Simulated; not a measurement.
# TeAs2: a relaxation, part 2 of 3

Aim: relax the cell and atoms of TeAs2.

DFT r2SCAN, scalar-relativistic, plane waves, PAW.

## 3. Relaxing cell and atoms

The input, input.yaml:

```yaml
crystal:
  lattice:
    - [-3.556454, 3.556454, 2.940516]
    - [3.556454, -3.556454, 2.940516]
    - [3.556454, 3.556454, -2.940516]
  atoms:
    - { symbol: Te, position: [0.75, 0.25, 0.5] }
    - { symbol: Te, position: [0.0, 0.0, 0.0] }
    - { symbol: As, position: [0.375, 0.625, 0.25] }
    - { symbol: As, position: [0.375, 0.125, 0.75] }
    - { symbol: As, position: [0.375, 0.625, 0.75] }
    - { symbol: As, position: [0.875, 0.625, 0.25] }
basis:
  ecutwfc: 500
kpoints:
  mp_grid: { grid: [8, 8, 8] }
hamiltonian:
  xc: r2scan
scf:
  occupations: { method: gaussian, width: 0.1 }
output:
  forces: true
  stress: true
  eigenvalues: true
  write_density: true
  write_potential: true
  elf: true
  volumetric_format: npy
relax:
  adjacent_minimum: "off"
  f_tol: 0.005
  max_steps: 80
  cell: { stress_tol: 0.05 }
```

Command:

```console
dft run input.yaml --threads 1 --pin off --max-ram 2560MiB --backend cpu --events-out ev --progress --plain --runs-dir out
```

The log of the run:

```text
Warning: RAYON_NUM_THREADS=1 ignored (pool sized by the plan → 1); use --threads N
Engine: dft, x86_64-unknown-linux-gnu
Pseudopotentials: kind: paw
Pseudopotential: Te, paw, valence charge 16, recommended cutoff 500 eV (meta_gga), Te.paw
Pseudopotential: As, paw, valence charge 15, recommended cutoff 500 eV (meta_gga), As.paw
Functional definition: r2SCAN
  parameter k0 = 0.174
  parameter k1 = 0.065
  parameter a1 = 4.9479
  exchange = r2scan_x(k0 = k0, k1 = k1, a1 = a1)
  correlation = r2scan_c
Crystal: 6 atoms, lattice volume = 148.771 Å³
Basis set: ecut = 500 eV, 3767 PW (Γ), exchange–correlation on 180×180×180 points (64 copies of the dense FFT grid, shifted against one another)
Bands: 56, of which v1, the nominal top of the filled ones, is band 46 counted from 1 (45 counted from 0)
Symmetry: 16 space group operations
Space group: I41/amd (ITA 141), of the structure as read, at distance tolerance 5.3e-5 Å
k-points: 59 of 512
Non-local potential: Te, projectors of the file, l = 0: 2, l = 1: 2, l = 2: 2, l = 3: 2
Non-local potential: As, projectors of the file, l = 0: 2, l = 1: 2, l = 2: 3, l = 3: 1
PAW form: soft (Blöchl's): semilocal exchange-correlation on the pseudo side does not see the compensation charge
PAW frozen core: Te, regenerated for the run's functional (the file was generated under x = pbe(κ = 0.804, μ = 0.2195149727645171), c = pbe(β = 0.06672455060314922))
PAW frozen core: As, regenerated for the run's functional (the file was generated under x = pbe(κ = 0.804, μ = 0.2195149727645171), c = pbe(β = 0.06672455060314922))
PAW one-centre angular grid: Te, 590 points (default); XC on 160 Gauss nodes
PAW one-centre angular grid: As, 590 points (default); XC on 160 Gauss nodes
Initial density: superposition of atomic densities (neutral atoms: chi_scale 0, normalization atom), corrected by the library's trained network
Initial wavefunctions: pseudopotential atomic-orbital guess
Functional: x = r2scan, c = r2scan; τ floored in thin density (d = 2e-4 eV/Å³)
SCF iter   1: F=—  HF=-33446.293575 eV  |F-HF|=—  |Δ(HF+E_count)|=         —  Δρ=3.06e-3  dr2=2.38e-2  dr2_τ=3.33e-3  ethr=1.77e-3  ⟨swp⟩=7.1  Hψ=12857  notcnv=0  defer=10
preconditioner: auto → Kerker (q_TF=auto, 2.518 Å⁻¹)  [metal: Δε(μ)=0.012 eV  Ē_g=9.397 eV  σ=0.100 eV  W_gap=0.07  n_scr=46 (ndim 8)  ℏωp=17.2 eV  f_vac=0.000  D(μ)=3.30/eV (n_scr^D=16)]
SCF iter   2: F=—  HF=-33446.323576 eV  |F-HF|=—  |Δ(HF+E_count)|=   3.00e-2  Δρ=1.88e-3  dr2=6.93e-3  dr2_τ=7.36e-5  ethr=2.59e-5  ⟨swp⟩=2.0  Hψ=6198  notcnv=0  defer=121
SCF iter   3: F=—  HF=-33446.324655 eV  |F-HF|=—  |Δ(HF+E_count)|=   1.08e-3  Δρ=1.14e-3  dr2=2.71e-3  dr2_τ=2.62e-5  ethr=7.53e-6  ⟨swp⟩=1.0  Hψ=3162  notcnv=0  defer=121
SCF iter   4: F=—  HF=-33446.325363 eV  |F-HF|=—  |Δ(HF+E_count)|=   7.08e-4  Δρ=2.48e-4  dr2=1.50e-4  dr2_τ=1.10e-6  ethr=2.94e-6  ⟨swp⟩=2.0  Hψ=4108  notcnv=0  defer=121
SCF iter   5: F=—  HF=-33446.325394 eV  |F-HF|=—  |Δ(HF+E_count)|=   3.06e-5  Δρ=8.67e-5  dr2=1.97e-5  dr2_τ=1.15e-7  ethr=1.63e-7  ⟨swp⟩=2.1  Hψ=4055  notcnv=0  defer=121
SCF iter   6: F=—  HF=-33446.325386 eV  |F-HF|=—  |Δ(HF+E_count)|=   7.47e-6  Δρ=2.41e-5  dr2=1.61e-6  dr2_τ=8.48e-9  ethr=2.14e-8  ⟨swp⟩=2.0  Hψ=4248  notcnv=0  defer=121
SCF iter   7: F=-33446.325386 eV  HF=-33446.325386 eV  |F-HF|=3.85e-8  |Δ(HF+E_count)|=   2.22e-7  Δρ=8.13e-6  dr2=8.51e-8  dr2_τ=3.03e-9  ethr=1.09e-10  ⟨swp⟩=12.2  Hψ=23700  notcnv=0
SCF 1 converged in 7 iterations: F = -33446.325386 eV  dr2 = 8.51e-8
relax step   1: F+E_penalty+E_count = -33446.32538631 eV  Δ(F+E_penalty+E_count) = +0.000e0 eV  max|allowed force component| = 1.012e-18 eV/Å  Δτ_max = 0.0000 Å  P = -1.739 GPa  Ω = 148.771 Å³  (7 SCF iters, dr2 threshold 1.00e-7 eV, accepted)
Crystal: 6 atoms, lattice volume = 142.349 Å³
Basis set: ecut = 500 eV, 3623 PW (Γ), exchange–correlation on 180×180×180 points (64 copies of the dense FFT grid, shifted against one another)
Initial density: handed on by an earlier stage of this run
Initial wavefunctions: those handed on with the density
iter 1 solved again at ethr=1.18e-5 eV; its pass at ethr=3.10e-3 eV (dr2=1.08e-2 eV) is discarded
SCF iter   1: F=—  HF=-33446.290364 eV  |F-HF|=—  |Δ(HF+E_count)|=         —  Δρ=1.73e-3  dr2=1.11e-2  dr2_τ=1.69e-2  ethr=1.18e-5  ⟨swp⟩=2.0  Hψ=15826  notcnv=0
preconditioner: auto → Kerker (q_TF=auto, 2.537 Å⁻¹)  [metal: Δε(μ)=0.026 eV  Ē_g=9.694 eV  σ=0.100 eV  W_gap=0.15  n_scr=38 (ndim 8)  ℏωp=17.6 eV  f_vac=0.000  D(μ)=3.11/eV (n_scr^D=16)]
SCF iter   2: F=—  HF=-33446.337321 eV  |F-HF|=—  |Δ(HF+E_count)|=   4.70e-2  Δρ=1.34e-3  dr2=5.41e-3  dr2_τ=1.91e-5  ethr=1.18e-5  ⟨swp⟩=2.0  Hψ=4812  notcnv=0
SCF iter   3: F=—  HF=-33446.337287 eV  |F-HF|=—  |Δ(HF+E_count)|=   3.42e-5  Δρ=4.54e-4  dr2=5.98e-4  dr2_τ=6.02e-6  ethr=5.88e-6  ⟨swp⟩=3.0  Hψ=5514  notcnv=0
SCF iter   4: F=—  HF=-33446.337051 eV  |F-HF|=—  |Δ(HF+E_count)|=   2.36e-4  Δρ=2.56e-4  dr2=1.23e-4  dr2_τ=1.37e-6  ethr=6.50e-7  ⟨swp⟩=2.0  Hψ=5431  notcnv=0
SCF iter   5: F=—  HF=-33446.337083 eV  |F-HF|=—  |Δ(HF+E_count)|=   3.18e-5  Δρ=9.52e-5  dr2=2.72e-5  dr2_τ=2.48e-7  ethr=1.34e-7  ⟨swp⟩=2.0  Hψ=4199  notcnv=0
SCF iter   6: F=—  HF=-33446.337087 eV  |F-HF|=—  |Δ(HF+E_count)|=   4.57e-6  Δρ=2.51e-5  dr2=1.14e-6  dr2_τ=1.61e-8  ethr=2.96e-8  ⟨swp⟩=2.0  Hψ=4249  notcnv=0
SCF iter   7: F=-33446.337088 eV  HF=-33446.337088 eV  |F-HF|=4.99e-8  |Δ(HF+E_count)|=   3.14e-7  Δρ=9.25e-6  dr2=1.28e-7  dr2_τ=1.24e-9  ethr=6.52e-10  ⟨swp⟩=11.1  Hψ=23866  notcnv=0
SCF 2 converged in 7 iterations: F = -33446.337088 eV  dr2 = 1.28e-7
relax step   2: F+E_penalty+E_count = -33446.33708776 eV  Δ(F+E_penalty+E_count) = -1.170e-2 eV  max|allowed force component| = 2.891e-19 eV/Å  Δτ_max = 0.0000 Å  P = +1.923 GPa  Ω = 142.349 Å³  energy of the carried Pulay correction = +7.826e-4 eV  (7 SCF iters, dr2 threshold 6.00e-7 eV, accepted)
Crystal: 6 atoms, lattice volume = 146.179 Å³
Basis set: ecut = 500 eV, 3687 PW (Γ), exchange–correlation on 180×180×180 points (64 copies of the dense FFT grid, shifted against one another)
iter 1 solved again at ethr=2.96e-6 eV; its pass at ethr=3.10e-3 eV (dr2=2.72e-3 eV) is discarded
SCF iter   1: F=—  HF=-33446.340426 eV  |F-HF|=—  |Δ(HF+E_count)|=         —  Δρ=8.14e-4  dr2=2.83e-3  dr2_τ=4.81e-3  ethr=2.96e-6  ⟨swp⟩=2.0  Hψ=15159  notcnv=0
preconditioner: auto → Kerker (q_TF=auto, 2.526 Å⁻¹)  [metal: Δε(μ)=0.027 eV  Ē_g=9.512 eV  σ=0.100 eV  W_gap=0.15  n_scr=46 (ndim 8)  ℏωp=17.4 eV  f_vac=0.000  D(μ)=3.48/eV (n_scr^D=16)]
SCF iter   2: F=—  HF=-33446.360195 eV  |F-HF|=—  |Δ(HF+E_count)|=   1.98e-2  Δρ=6.46e-4  dr2=1.37e-3  dr2_τ=5.04e-6  ethr=2.96e-6  ⟨swp⟩=2.0  Hψ=4259  notcnv=0
SCF iter   3: F=—  HF=-33446.360162 eV  |F-HF|=—  |Δ(HF+E_count)|=   3.31e-5  Δρ=2.23e-4  dr2=1.40e-4  dr2_τ=1.46e-6  ethr=1.49e-6  ⟨swp⟩=3.0  Hψ=5517  notcnv=0
SCF iter   4: F=—  HF=-33446.360105 eV  |F-HF|=—  |Δ(HF+E_count)|=   5.63e-5  Δρ=1.26e-4  dr2=3.13e-5  dr2_τ=3.13e-7  ethr=1.52e-7  ⟨swp⟩=2.0  Hψ=5432  notcnv=0
SCF iter   5: F=—  HF=-33446.360111 eV  |F-HF|=—  |Δ(HF+E_count)|=   5.42e-6  Δρ=5.13e-5  dr2=7.95e-6  dr2_τ=6.62e-8  ethr=3.40e-8  ⟨swp⟩=2.0  Hψ=3919  notcnv=0
SCF iter   6: F=-33446.360112 eV  HF=-33446.360112 eV  |F-HF|=2.85e-8  |Δ(HF+E_count)|=   1.21e-6  Δρ=1.19e-5  dr2=2.60e-7  dr2_τ=4.08e-9  ethr=6.52e-10  ⟨swp⟩=8.6  Hψ=22173  notcnv=0
SCF 3 converged in 6 iterations: F = -33446.360112 eV  dr2 = 2.60e-7
relax step   3: F+E_penalty+E_count = -33446.36011195 eV  Δ(F+E_penalty+E_count) = -2.302e-2 eV  max|allowed force component| = 9.035e-20 eV/Å  Δτ_max = 0.0000 Å  P = -0.097 GPa  Ω = 146.179 Å³  energy of the carried Pulay correction = +3.189e-4 eV  (6 SCF iters, dr2 threshold 6.00e-7 eV, accepted)
Crystal: 6 atoms, lattice volume = 145.976 Å³
iter 1 solved again at ethr=7.34e-9 eV; its pass at ethr=3.10e-3 eV (dr2=6.76e-6 eV) is discarded
SCF iter   1: F=—  HF=-33446.360152 eV  |F-HF|=—  |Δ(HF+E_count)|=         —  Δρ=3.92e-5  dr2=5.86e-6  dr2_τ=1.22e-5  ethr=7.34e-9  ⟨swp⟩=2.9  Hψ=13951  notcnv=0
preconditioner: auto → Kerker (q_TF=auto, 2.526 Å⁻¹)  [metal: Δε(μ)=0.020 eV  Ē_g=9.531 eV  σ=0.100 eV  W_gap=0.11  n_scr=46 (ndim 8)  ℏωp=17.4 eV  f_vac=0.000  D(μ)=3.40/eV (n_scr^D=16)]
SCF iter   2: F=—  HF=-33446.360200 eV  |F-HF|=—  |Δ(HF+E_count)|=   4.79e-5  Δρ=2.98e-5  dr2=2.53e-6  dr2_τ=1.17e-8  ethr=6.37e-9  ⟨swp⟩=3.0  Hψ=5452  notcnv=0
SCF iter   3: F=—  HF=-33446.360200 eV  |F-HF|=—  |Δ(HF+E_count)|=   5.52e-8  Δρ=9.11e-6  dr2=1.84e-7  dr2_τ=2.37e-9  ethr=2.75e-9  ⟨swp⟩=3.0  Hψ=5534  notcnv=0
SCF iter   4: F=-33446.360200 eV  HF=-33446.360200 eV  |F-HF|=1.59e-9  |Δ(HF+E_count)|=   5.19e-8  Δρ=4.03e-6  dr2=2.98e-8  dr2_τ=3.58e-10  ethr=4.16e-11  ⟨swp⟩=9.4  Hψ=20736  notcnv=0
SCF 4 converged in 4 iterations: F = -33446.360200 eV  dr2 = 2.98e-8
relax step   4: F+E_penalty+E_count = -33446.36019972 eV  Δ(F+E_penalty+E_count) = -8.777e-5 eV  max|allowed force component| = 3.614e-19 eV/Å  Δτ_max = 0.0000 Å  P = -0.004 GPa  Ω = 145.976 Å³  energy of the carried Pulay correction = +3.430e-4 eV  (4 SCF iters, dr2 threshold 3.83e-8 eV, accepted)
Initial wavefunctions: pseudopotential atomic-orbital guess (no wavefunctions were taken with the density)
iter 1 solved again at ethr=8.60e-8 eV; its pass at ethr=3.10e-3 eV (dr2=7.91e-5 eV) is discarded
SCF iter   1: F=—  HF=-33446.359892 eV  |F-HF|=—  |Δ(HF+E_count)|=         —  Δρ=1.44e-5  dr2=5.87e-8  dr2_τ=1.99e-7  ethr=8.60e-8  ⟨swp⟩=3.2  Hψ=20449  notcnv=0
SCF iter   2: F=—  HF=-33446.359885 eV  |F-HF|=—  |Δ(HF+E_count)|=   7.19e-6  Δρ=7.83e-6  dr2=1.82e-8  dr2_τ=4.70e-9  ethr=6.38e-11  ⟨swp⟩=2.8  Hψ=6361  notcnv=0
SCF iter   3: F=—  HF=-33446.359885 eV  |F-HF|=—  |Δ(HF+E_count)|=   1.59e-7  Δρ=1.31e-6  dr2=2.15e-9  dr2_τ=7.56e-11  ethr=1.98e-11  ⟨swp⟩=2.0  Hψ=4257  notcnv=0
SCF iter   4: F=—  HF=-33446.359885 eV  |F-HF|=—  |Δ(HF+E_count)|=   2.26e-9  Δρ=3.78e-7  dr2=2.93e-10  dr2_τ=6.24e-12  ethr=2.34e-12  ⟨swp⟩=2.0  Hψ=4253  notcnv=0
SCF iter   5: F=-33446.359885 eV  HF=-33446.359885 eV  |F-HF|=2.91e-11  |Δ(HF+E_count)|=  2.04e-10  Δρ=1.24e-7  dr2=2.57e-11  dr2_τ=6.33e-13  ethr=1.00e-12  ⟨swp⟩=8.2  Hψ=15810  notcnv=0
SCF 5 converged in 5 iterations: F = -33446.359885 eV  dr2 = 2.57e-11
relax step   5: F+E_penalty+E_count = -33446.35988545 eV  Δ(F+E_penalty+E_count) = +3.143e-4 eV  max|allowed force component| = 1.084e-19 eV/Å  Δτ_max = 0.0000 Å  P = -0.005 GPa  Ω = 145.976 Å³  stress off target by 7.73e-3 GPa  SCF on the basis re-selected at this cell (its energy is not comparable with the rows above)  (5 SCF iters)
basis re-selected at this cell: Δ(F+E_penalty+E_count) = +3.143e-4 eV, ΔP = -0.001 GPa vs the last step (what re-selecting the basis moved, of the pressure what is left beyond the Pulay correction that the steps carried, after the strain that the cell walked since its last selection, with what the two solves' SCF thresholds leave and, on support functions, any second-order correction that the steps lacked; it is no measure of the basis error at this ecutwfc). This SCF's stress stands 7.73e-3 GPa from its target on what of the cell is left free (relax.cell.stress_tol is 5.00e-2 GPa) and its largest allowed force component is 1.08e-19 eV/Å (relax.f_tol is 5.00e-3 eV/Å): within both
SCF converged after 5 iterations
Free energy (F): -33446.359885 eV
Harris-Foulkes:  -33446.359885 eV  (|F-HF|=2.91e-11)
Internal energy: -33446.342886 eV  (E = F + TS)
E sigma→0 (E₀):  -33446.351385 eV
Entropy (-TS):   -0.017000 eV (-2.833 meV/atom)
Fermi energy:    10.178160 eV
--- Per-component energies (eV) ---
  E_band       = -1485.848951
  E_kinetic    = 766.987915
  E_local      = -8940.631987  (includes V_loc(G=0)·N_el)
  E_nonlocal   = -3302.294422
  E_hartree    = 5207.063736
  E_xc         = -525.247009
  E_vxc        = -559.200490  (∫ρ·V_xc dr)
  E_paw        = -16760.049897  (= ΣΔE_a)
  E_vpaw       = 103.463682  (= ΣTr[D̂ρ^β])
  E_aug_tail   = -0.000096  (compensation charges beyond the density's cutoff)
  E_vtau       = 31.699329  (kinetic-family band-sum trace: ∫τ·v_τ [+ j·A + Jᵃ·Aᵃ] dr)
  E_ewald      = -9886.911205
  E_core_change = -5.259920  (= ΣΔE_core)
  E_smearing   = -0.017000  (= −TS)
  E_closure    = 0.000000  (closes the sum)
  Σ components = -33446.359885   (vs F -33446.359885, Δ=0.00e0)
--- Forces (eV/Å), atoms counted from 1 ---
  atom   1  Te     0.00000000     0.00000000     0.00000000
  atom   2  Te    -0.00000000     0.00000000     0.00000000
  atom   3  As    -0.00000000     0.00000000     0.00000000
  atom   4  As    -0.00000000     0.00000000     0.00000000
  atom   5  As     0.00000000    -0.00000000     0.00000000
  atom   6  As     0.00000000     0.00000000     0.00000000
  max |Σ_I F_I| component: 1.74e-29 eV/Å
--- Stress (GPa, compression-positive) ---
       -0.003798       0.000000       0.000000
        0.000000      -0.003798      -0.000000
       -0.000000       0.000000      -0.007725
  P = ⅓ Tr σ = -0.0051 GPa (-0.051 kbar)
--- Band table (eV; the first three rows and the last of 59) ---
  k-point 0: bands = ["-27.7703", "-27.7684", "-27.7528", "-27.7528", "-27.7478", "-27.7478", "-27.6832", "-27.6759", "-27.6742", "-27.6733", "-26.6560", "-26.6432", "-26.6432", "-26.6333", "-26.6273", "-26.6239", "-26.6239", "-26.6194", "-26.6067", "-26.6040", "-26.6037", "-26.6037", "-26.5912", "-26.5663", "-26.5579", "-26.5579", "-26.5498", "-26.5498", "-26.5455", "-26.5218", "-4.6323", "-1.2561", "-0.5365", "-0.5365", "0.5757", "0.9232", "4.1350", "4.5221", "5.8714", "5.8714", "5.9630", "7.3520", "7.3520", "7.6590", "7.6590", "9.6029", "12.3256", "13.3458", "13.3458", "14.3842", "14.4029", "14.6619", "15.5618", "15.5618", "16.1660", "17.2414"]
  k-point 1: bands = ["-27.7703", "-27.7685", "-27.7526", "-27.7526", "-27.7480", "-27.7480", "-27.6829", "-27.6758", "-27.6746", "-27.6734", "-26.6553", "-26.6436", "-26.6424", "-26.6329", "-26.6277", "-26.6242", "-26.6236", "-26.6195", "-26.6066", "-26.6038", "-26.6036", "-26.6036", "-26.5904", "-26.5659", "-26.5589", "-26.5572", "-26.5511", "-26.5493", "-26.5459", "-26.5232", "-4.5532", "-1.5478", "-0.4982", "-0.4267", "0.5194", "0.8311", "4.1544", "4.7141", "5.9570", "6.0285", "6.0374", "7.3900", "7.4734", "7.5254", "7.6035", "10.0247", "12.1998", "12.8961", "13.2313", "13.8302", "14.4774", "14.7115", "15.2187", "15.2855", "16.5223", "17.0415"]
  k-point 2: bands = ["-27.7701", "-27.7688", "-27.7521", "-27.7519", "-27.7486", "-27.7484", "-27.6819", "-27.6755", "-27.6755", "-27.6737", "-26.6534", "-26.6445", "-26.6400", "-26.6317", "-26.6288", "-26.6250", "-26.6228", "-26.6196", "-26.6063", "-26.6041", "-26.6034", "-26.6029", "-26.5876", "-26.5649", "-26.5622", "-26.5554", "-26.5542", "-26.5476", "-26.5470", "-26.5273", "-4.3183", "-2.1438", "-0.3854", "-0.2726", "0.3765", "0.5998", "4.2400", "5.0661", "5.8138", "6.3633", "6.4921", "7.1351", "7.4412", "8.0056", "8.1500", "10.5763", "11.7472", "11.9030", "12.4463", "13.1062", "14.3400", "14.3454", "14.9489", "15.8188", "16.5304", "16.7774"]
  k-point 58: bands = ["-27.7693", "-27.7693", "-27.7527", "-27.7527", "-27.7479", "-27.7479", "-27.6787", "-27.6787", "-27.6746", "-27.6746", "-26.6412", "-26.6412", "-26.6372", "-26.6372", "-26.6255", "-26.6255", "-26.6222", "-26.6222", "-26.6041", "-26.6041", "-26.6038", "-26.6038", "-26.5595", "-26.5595", "-26.5585", "-26.5585", "-26.5572", "-26.5572", "-26.5550", "-26.5550", "-2.8810", "-2.8810", "-1.1154", "-1.1154", "-0.2933", "-0.2933", "6.0023", "6.0023", "7.0352", "7.0352", "7.4031", "7.4031", "9.3289", "9.3289", "10.0584", "10.0584", "10.4804", "10.4804", "10.8301", "10.8301", "13.1160", "13.1160", "14.1141", "14.1141", "16.8417", "16.8417"]
--- Relaxed structure (4 steps of the walk, 4 accepted, 1 SCFs on fresh bases) ---
  F+E_penalty+E_count = -33446.35988545 eV   max|allowed force component| = 1.084e-19 eV/Å   (the final SCF, on the basis selected at the relaxed cell)
  cell:  # Å, volume = 145.9761 Å³
    - [-3.5659804306730805, 3.5659804306730805, 2.8698800079445252]
    - [3.5659804306730805, -3.5659804306730805, 2.8698800079445252]
    - [3.5659804306730805, 3.5659804306730805, -2.8698800079445252]
  atoms:
    - { symbol: Te, position: [0.75, 0.25000000000000006, 0.5] }
    - { symbol: Te, position: [-9.22961096163307e-34, -6.51281166314392e-34, -1.037777889460348e-33] }
    - { symbol: As, position: [0.375, 0.625, 0.25000000000000006] }
    - { symbol: As, position: [0.37499999999999994, 0.125, 0.75] }
    - { symbol: As, position: [0.375, 0.625, 0.75] }
    - { symbol: As, position: [0.875, 0.625, 0.25000000000000006] }
```

Run time: 8.5 min. Hardware: 1 thread of AMD EPYC (Zen 3), shared host; peak memory 1.1 GiB.

The steps of the relaxation:

```
step  energy from step 1 (eV/cell)  largest force component (eV/Å)  pressure (GPa)  volume (Å³)
   1                        0.0000                          0.0000           -1.74       148.77
   2                       -0.0117                          0.0000            1.92       142.35
   3                       -0.0347                          0.0000           -0.10       146.18
   4                       -0.0348                          0.0000            0.00       145.98
   5                       -0.0345                          0.0000           -0.01       145.98
```

Step 1 is the start. Step 5 repeats the geometry before it on a plane-wave basis chosen anew for that cell, so its energy need not be comparable with the rows above.

Lengths and angles in the start's conventional setting:

|  | before | after | change |
| --- | --- | --- | --- |
| a (Å) | 7.113 | 7.132 | +0.3 % |
| b (Å) | 7.113 | 7.132 | +0.3 % |
| c (Å) | 5.881 | 5.740 | -2.4 % |
| volume (Å³/atom) | 24.80 | 24.33 | -1.9 % |
| shortest distance (Å) | 2.833 | 2.795 | -1.3 % |
| space group (0.01 Å) | I4_1/amd | I4_1/amd | same |

The run keeps the 16 symmetry operations of the start, so it could not have lowered the symmetry.

Axes a, b and c in the maps are those of this run's conventional cell (a, b, c = 7.132, 7.132, 5.740 Å).

Density in a lattice plane of the grid's cell (edges 7.13 and 5.74 Å, at 0.000 of the third edge), which holds Te and As.

Ten even steps from ' ' (0.06 e/Å³) to '@' (29.80 e/Å³):
```
--::                                          ::
                                                
                      ::--::                    
                    ..--++--..                  
                      ::--::                    
                                                
                                                
                                                
          ::==::                  ::==::        
        ..++@@++..              ..++@@++..      
          ::==::                  ::==::        
                                                
                                                
                                                
--::                                          ::
++==..                                      ..==
```
Columns run along the first of these edges and rows up along the second, over one cell in 24 and 16 even steps from the bottom left corner. Atoms in the plane (fractional): Te at (0.50, 0.75), Te at (0.00, 0.00), As at (0.25, 0.38), As at (0.75, 0.38).

ELF in the same plane.

Values, 10 rows by 12 columns:
```
0.19 0.45 0.61 0.10 0.48 0.50 0.43 0.50 0.48 0.10 0.61 0.45
0.48 0.49 0.23 0.13 0.64 0.31 0.01 0.31 0.64 0.13 0.23 0.49
0.14 0.10 0.05 0.17 0.64 0.30 0.01 0.30 0.64 0.17 0.05 0.10
0.07 0.11 0.27 0.38 0.56 0.54 0.43 0.54 0.56 0.38 0.27 0.11
0.08 0.36 0.63 0.58 0.59 0.45 0.35 0.45 0.59 0.58 0.63 0.36
0.07 0.50 0.53 0.30 0.52 0.47 0.08 0.47 0.52 0.30 0.53 0.50
0.14 0.43 0.60 0.31 0.63 0.47 0.08 0.47 0.63 0.31 0.60 0.43
0.48 0.56 0.56 0.55 0.53 0.21 0.08 0.21 0.53 0.55 0.56 0.56
0.19 0.46 0.62 0.20 0.09 0.07 0.08 0.07 0.09 0.20 0.62 0.46
0.30 0.22 0.64 0.16 0.08 0.27 0.35 0.27 0.08 0.16 0.64 0.22
```
Columns run along the first of these edges and rows up along the second, over one cell in 12 and 10 even steps from the bottom left corner. Atoms in the plane (fractional): Te at (0.50, 0.75), Te at (0.00, 0.00), As at (0.25, 0.38), As at (0.75, 0.38).

Both are smooth fields of the valence electrons: close to the nuclei they are not physical.

Maxima of ELF outside the ion cores: 0.69 on the As–As line, 0.9 Å from As; 0.69 in the shell around As, 0.9 Å from As; 0.65 beside Te, off the lines to its neighbours, 1.3 Å from Te.

(Continued in part 3 of 3.)
